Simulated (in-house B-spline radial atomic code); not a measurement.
**At⁴⁶⁺: excited configurations**

How much energy does it take to promote electrons of At⁴⁶⁺ to other shells? Each configuration is solved by itself and compared with the reference.

The numbers are computed with in-house B-spline radial atomic code version 1 (Dirac-Hartree-Fock, average of configuration, Fermi nucleus, basis-set limit), except any that are marked as measured or tabulated.

**1. Starting point**

- element: astatine (Z = 85)
- charge: +46
- electrons: 39
- configuration: [Kr] 4d3
- Hamiltonian: Dirac-Coulomb
- nucleus: Fermi, rms radius 5.539 fm

Outer shells as boxes (Hund's rule):

[Kr] 4d3
```
[Kr] core
4d [↑ ][↑ ][↑ ][  ][  ]
```

The boxes draw the filling by Hund's rule, which heavy ions in jj coupling don't follow; these runs average over all states of the configuration.

Input settings:

```ini
Z = 85
electrons = 39.0
configuration = [Kr] 4d3
hamiltonian = dirac
method = hf
spin_polarised = False
nucleus = fermi
rms_radius = 5.539118752509976
mass_number = 210
atomic_mass = 209.987147423
speed_of_light = 137.035999084
```

This reference run was done before. Its total energy is -21466.246334 hartree, and its levels are (the highest eight at most):

| orbital | occupation | energy (eV) | <r> (bohr) |
| --- | --- | --- | --- |
| 3p3/2 | 4 | -5643.26 | 0.1697 |
| 3d3/2 | 4 | -5148.59 | 0.1472 |
| 3d5/2 | 6 | -5020.76 | 0.1520 |
| 4s1/2 | 2 | -2989.86 | 0.3324 |
| 4p1/2 | 2 | -2844.02 | 0.3286 |
| 4p3/2 | 4 | -2650.41 | 0.3522 |
| 4d3/2 | 1.2 | -2442.74 | 0.3398 |
| 4d5/2 | 1.8 | -2402.83 | 0.3465 |

**2. Run with [Ar] 3d9 4s2 4p6 4d3 8s1**

Changes to the settings of step 1:

```diff
@@ -2,3 +2,3 @@
 electrons = 39.0
-configuration = [Kr] 4d3
+configuration = [Ar] 3d9 4s2 4p6 4d3 8s1
 hamiltonian = dirac
```

Results of the run (chosen fields of its result record, rounded):

```text
status: converged
iterations: 8
energy [hartree]: {"total": -21301.3229207, "kinetic": 25389.2542846, "nuclear": -50719.8573944, "coulomb": 4332.82979438, "exact_exchange": -303.549605215}
breit [hartree]: {"gaunt": 30.51707, "retardation": -3.179055, "frequency_dependence": -0.682214}
qed [hartree]: {"self_energy": 24.32965, "uehling": -5.413923, "wichmann_kroll": 0.2614267}
recoil [hartree]: 0.03456691
total_with_corrections [hartree]: -21255.4553996
orbitals [hartree, bohr; first row names the columns]:
  - ["name", "occ", "eps", "<r>"]
  - ["1s1/2", 2.0, -3631.0923, 0.015289]
  - ["2s1/2", 2.0, -736.64403, 0.063488]
  - ["2p1/2", 2.0, -710.81076, 0.051969]
  - ["2p3/2", 4.0, -614.99125, 0.061183]
  - ["3s1/2", 2.0, -245.44341, 0.16254]
  - ["3p1/2", 2.0, -234.06412, 0.15327]
  - ["3p3/2", 4.0, -211.39455, 0.16887]
  - ["3d3/2", 3.6, -193.76047, 0.14624]
  - ["3d5/2", 5.4, -188.99954, 0.15093]
  - ["4s1/2", 2.0, -112.3005, 0.32963]
  - ["4p1/2", 2.0, -106.97213, 0.32552]
  - ["4p3/2", 4.0, -99.694922, 0.34874]
  - ["4d3/2", 1.2, -92.161949, 0.33571]
  - ["4d5/2", 1.8, -90.651462, 0.3423]
  - ["8s1/2", 1.0, -21.163119, 1.6684]
sum_r [bohr^k]: {"-1": 596.781, "1": 8.547522, "2": 5.047219}
energy_minus_base [hartree]: 164.923413
energy_minus_base_with_corrections [hartree]: 164.744588
```

Wall time 0.45 s (1 thread, shared host).

energy_minus_base is the energy less that of the reference run.

**3. Configuration [Ar] 3d10 4s2 4p5 4d3 6g1**

Changes to the settings of step 2:

```diff
@@ -2,3 +2,3 @@
 electrons = 39.0
-configuration = [Ar] 3d9 4s2 4p6 4d3 8s1
+configuration = [Ar] 3d10 4s2 4p5 4d3 6g1
 hamiltonian = dirac
```

Results of the run:

```text
status: converged
iterations: 8
energy [hartree]: {"total": -21398.0416568, "kinetic": 25473.0565116, "nuclear": -50993.9635872, "coulomb": 4431.65648211, "exact_exchange": -308.791063338}
breit [hartree]: {"gaunt": 30.59441, "retardation": -3.183982, "frequency_dependence": -0.6764519}
qed [hartree]: {"self_energy": 24.29486, "uehling": -5.408357, "wichmann_kroll": 0.2611459}
recoil [hartree]: 0.0345776
total_with_corrections [hartree]: -21352.1254546
orbitals [hartree, bohr; first row names the columns]:
  - ["name", "occ", "eps", "<r>"]
  - ["1s1/2", 2.0, -3627.6437, 0.015288]
  - ["2s1/2", 2.0, -733.01194, 0.063508]
  - ["2p1/2", 2.0, -707.17121, 0.051989]
  - ["2p3/2", 4.0, -611.37332, 0.061219]
  - ["3s1/2", 2.0, -242.96538, 0.16304]
  - ["3p1/2", 2.0, -231.52016, 0.15395]
  - ["3p3/2", 4.0, -209.02506, 0.16971]
  - ["3d3/2", 4.0, -190.94098, 0.14702]
  - ["3d5/2", 6.0, -186.22916, 0.15178]
  - ["4s1/2", 2.0, -110.86692, 0.33137]
  - ["4p1/2", 1.6667, -105.69535, 0.32726]
  - ["4p3/2", 3.3333, -98.529573, 0.35056]
  - ["4d3/2", 1.2, -90.875837, 0.33816]
  - ["4d5/2", 1.8, -89.395291, 0.34473]
  - ["6g7/2", 0.44444, -31.554645, 0.89817]
  - ["6g9/2", 0.55556, -31.513423, 0.89995]
sum_r [bohr^k]: {"-1": 600.0057, "1": 7.62018, "2": 2.776078}
energy_minus_base [hartree]: 68.2046771
energy_minus_base_with_corrections [hartree]: 68.0745333
```

It took 0.59 s on 1 thread, shared host.

**4. Run with [Kr] 4d2 6p1**

Changes to the settings of step 3:

```diff
@@ -2,3 +2,3 @@
 electrons = 39.0
-configuration = [Ar] 3d10 4s2 4p5 4d3 6g1
+configuration = [Kr] 4d2 6p1
 hamiltonian = dirac
```

Results of the run:

```text
status: converged
iterations: 8
energy [hartree]: {"total": -21415.5286419, "kinetic": 25501.8548962, "nuclear": -51040.9847414, "coulomb": 4434.99328094, "exact_exchange": -311.392077708}
breit [hartree]: {"gaunt": 30.70846, "retardation": -3.200352, "frequency_dependence": -0.6831195}
qed [hartree]: {"self_energy": 24.31199, "uehling": -5.409663, "wichmann_kroll": 0.2612293}
recoil [hartree]: 0.03458113
total_with_corrections [hartree]: -21369.5055148
orbitals [hartree, bohr; first row names the columns]:
  - ["name", "occ", "eps", "<r>"]
  - ["1s1/2", 2.0, -3627.2237, 0.015289]
  - ["2s1/2", 2.0, -732.92418, 0.063514]
  - ["2p1/2", 2.0, -707.0473, 0.051992]
  - ["2p3/2", 4.0, -611.28659, 0.061221]
  - ["3s1/2", 2.0, -242.99366, 0.16304]
  - ["3p1/2", 2.0, -231.56296, 0.1538]
  - ["3p3/2", 4.0, -209.06999, 0.1695]
  - ["3d3/2", 4.0, -190.93624, 0.14705]
  - ["3d5/2", 6.0, -186.22622, 0.1518]
  - ["4s1/2", 2.0, -111.06497, 0.33132]
  - ["4p1/2", 2.0, -105.68789, 0.32739]
  - ["4p3/2", 4.0, -98.511195, 0.35076]
  - ["4d3/2", 0.8, -90.994674, 0.33809]
  - ["4d5/2", 1.2, -89.511998, 0.34468]
  - ["6p1/2", 0.33333, -39.195775, 0.88354]
  - ["6p3/2", 0.66667, -37.604162, 0.92177]
sum_r [bohr^k]: {"-1": 600.5589, "1": 7.630732, "2": 2.785506}
energy_minus_base [hartree]: 50.717692
energy_minus_base_with_corrections [hartree]: 50.6944731
```

Wall time 0.4 s (1 thread, shared host).

**5. Run with [Kr] 4d2 5s1**

Changes to the settings of step 4:

```diff
@@ -2,3 +2,3 @@
 electrons = 39.0
-configuration = [Kr] 4d2 6p1
+configuration = [Kr] 4d2 5s1
 hamiltonian = dirac
```

Results of the run:

```text
status: converged
iterations: 8
energy [hartree]: {"total": -21439.5933983, "kinetic": 25533.8740784, "nuclear": -51121.5007197, "coulomb": 4459.89656721, "exact_exchange": -311.863324203}
breit [hartree]: {"gaunt": 30.7277, "retardation": -3.201789, "frequency_dependence": -0.6810111}
qed [hartree]: {"self_energy": 24.35492, "uehling": -5.419593, "wichmann_kroll": 0.2616826}
recoil [hartree]: 0.03462289
total_with_corrections [hartree]: -21393.5168701
orbitals [hartree, bohr; first row names the columns]:
  - ["name", "occ", "eps", "<r>"]
  - ["1s1/2", 2.0, -3626.4574, 0.015289]
  - ["2s1/2", 2.0, -732.22917, 0.063513]
  - ["2p1/2", 2.0, -706.32025, 0.051994]
  - ["2p3/2", 4.0, -610.56773, 0.061224]
  - ["3s1/2", 2.0, -242.36562, 0.16304]
  - ["3p1/2", 2.0, -230.90255, 0.15382]
  - ["3p3/2", 4.0, -208.41879, 0.16954]
  - ["3d3/2", 4.0, -190.27121, 0.14709]
  - ["3d5/2", 6.0, -185.56393, 0.15184]
  - ["4s1/2", 2.0, -110.55732, 0.33148]
  - ["4p1/2", 2.0, -105.13501, 0.32769]
  - ["4p3/2", 4.0, -97.973395, 0.35122]
  - ["4d3/2", 0.8, -90.443732, 0.33853]
  - ["4d5/2", 1.2, -88.965483, 0.34516]
  - ["5s1/2", 1.0, -62.203885, 0.57187]
sum_r [bohr^k]: {"-1": 601.5063, "1": 7.297848, "2": 2.22968}
energy_minus_base [hartree]: 26.6529356
energy_minus_base_with_corrections [hartree]: 26.6831178
```

Wall time 0.36 s (1 thread, shared host).

**6. Configuration [Ar] 3d9 4s2 4p6 4d3 8g1**

Changes to the settings of step 5:

```diff
@@ -2,3 +2,3 @@
 electrons = 39.0
-configuration = [Kr] 4d2 5s1
+configuration = [Ar] 3d9 4s2 4p6 4d3 8g1
 hamiltonian = dirac
```

Results of the run:

```text
status: converged
iterations: 8
energy [hartree]: {"total": -21297.8399836, "kinetic": 25383.6577839, "nuclear": -50709.6361339, "coulomb": 4331.62197791, "exact_exchange": -303.483611621}
breit [hartree]: {"gaunt": 30.50644, "retardation": -3.177587, "frequency_dependence": -0.6823601}
qed [hartree]: {"self_energy": 24.32046, "uehling": -5.411916, "wichmann_kroll": 0.2613343}
recoil [hartree]: 0.03456496
total_with_corrections [hartree]: -21251.9890422
orbitals [hartree, bohr; first row names the columns]:
  - ["name", "occ", "eps", "<r>"]
  - ["1s1/2", 2.0, -3631.172, 0.015289]
  - ["2s1/2", 2.0, -736.69234, 0.063487]
  - ["2p1/2", 2.0, -710.86803, 0.051968]
  - ["2p3/2", 4.0, -615.04411, 0.061182]
  - ["3s1/2", 2.0, -245.46239, 0.16254]
  - ["3p1/2", 2.0, -234.08919, 0.15326]
  - ["3p3/2", 4.0, -211.41666, 0.16886]
  - ["3d3/2", 3.6, -193.78806, 0.14622]
  - ["3d5/2", 5.4, -189.02607, 0.15092]
  - ["4s1/2", 2.0, -112.30888, 0.32966]
  - ["4p1/2", 2.0, -106.98499, 0.32552]
  - ["4p3/2", 4.0, -99.708333, 0.34875]
  - ["4d3/2", 1.2, -92.176833, 0.33572]
  - ["4d5/2", 1.8, -90.666374, 0.34231]
  - ["8g7/2", 0.44444, -17.690641, 1.7756]
  - ["8g9/2", 0.55556, -17.671799, 1.7779]
sum_r [bohr^k]: {"-1": 596.6607, "1": 8.655911, "2": 5.521025}
energy_minus_base [hartree]: 168.40635
energy_minus_base_with_corrections [hartree]: 168.210946
```

It took 0.58 s on 1 thread, shared host.

**7. Energies above the reference**

| net move | configuration | energy above the reference (eV) | with Breit, QED, recoil (eV) | largest <r> (bohr) |
| --- | --- | --- | --- | --- |
| 4d → 5s | [Kr] 4d2 5s1 | 725.26 | 726.08 | 0.572 |
| 4d → 6p | [Kr] 4d2 6p1 | 1380.10 | 1379.47 | 0.922 |
| 4p → 6g | [Ar] 3d10 4s2 4p5 4d3 6g1 | 1855.94 | 1852.40 | 0.900 |
| 3d → 8s | [Ar] 3d9 4s2 4p6 4d3 8s1 | 4487.79 | 4482.93 | 1.67 |
| 3d → 8g | [Ar] 3d9 4s2 4p6 4d3 8g1 | 4582.57 | 4577.25 | 1.78 |

Quantum defects of the promoted electron, δ = n − ζ/√(−2ε) with ζ = 47 and ε its orbital energy in hartree:

| promotion | δ |
| --- | --- |
| 4d → 5s | 0.786 |
| 4d → 6p | 0.618 |
| 4p → 6g | 0.082 |
| 3d → 8s | 0.776 |
| 3d → 8g | 0.096 |

What this shows: The energies run from 725.26 eV (4d → 5s) to 4582.57 eV (3d → 8g). Koopmans' estimate of the ionisation threshold is 2402.83 eV; 2 configurations exceed it by over 2 % and could autoionise. Two partly filled shells share a symmetry and can mix in the average, which may lower the energy, for: 3d → 8s; 3d → 8g. These are averages over configurations, without correlation, not spectroscopic levels.
